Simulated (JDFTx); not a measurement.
# TiIn under changes of volume

One of the cells (18.978 Å³/atom); the others are scaled copies at fixed shape and fractional positions:

```
CELL_PARAMETERS angstrom
2.98260 0.00000 0.00000
0.00000 2.98260 0.00000
0.00000 0.00000 4.26661
ATOMIC_POSITIONS crystal
In 0.00000 0.00000 0.00000
Ti 0.50000 0.50000 0.50000
```

The cell comes from a database or a generator and needn't be the stable form of this composition.

* Program: JDFTx 1.7.0 (patched build)
* Functional: PBEsol
* Potentials or basis: PseudoDojo-SR-PBEsol-0.4.1-standard with smoothed tails
* Cutoff: 1143 eV
* Density cutoff: 9143 eV
* k mesh: 9 × 9 × 6
* Occupations: fermi-dirac, width 0.05 eV
* Spin: no spin polarisation

| volume (Å³/atom) | energy over the lowest point (meV/atom) | pressure (GPa) |
| --- | --- | --- |
| 17.839 | 7.08 | 4.0 |
| 18.219 | 0.68 | 1.5 |
| 18.598 | 0.00 | -0.8 |
| 18.978 | 4.44 | -2.9 |
| 19.357 | 13.46 | -4.7 |
| 19.737 | ? | ? |
| 20.116 | 43.30 | -7.8 |

Task: What does the run at 19.737 Å³/atom give?

Result: Energy over the lowest point 26.55 meV/atom; pressure -6.3 GPa.

Worked out: A Birch-Murnaghan fit of order 3 (a polynomial in V^(-2/3)) to the other rows has its minimum at 18.45 Å³/atom with B0 = V·E''(V) = 110 GPa and B' = 4.5 at fixed shape and positions, which overstates the stiffness. It gives 26.57 meV/atom at 19.737 Å³/atom, against the run's 26.55, and -dE/dV = -6.3 GPa, against -6.3.

Energies are extrapolated to zero smearing.

Timing: 7 timed runs behind this (PBEsol equation of state; inputs of 2 atoms) took 2.4 to 2.6 min of wall time each (median 2.5 min), on one thread of Arm Neoverse V2. Launch command: `jdftx -c 1 -i TiIn.in -o TiIn.out`. The hosts were shared with other jobs, which can slow a run.
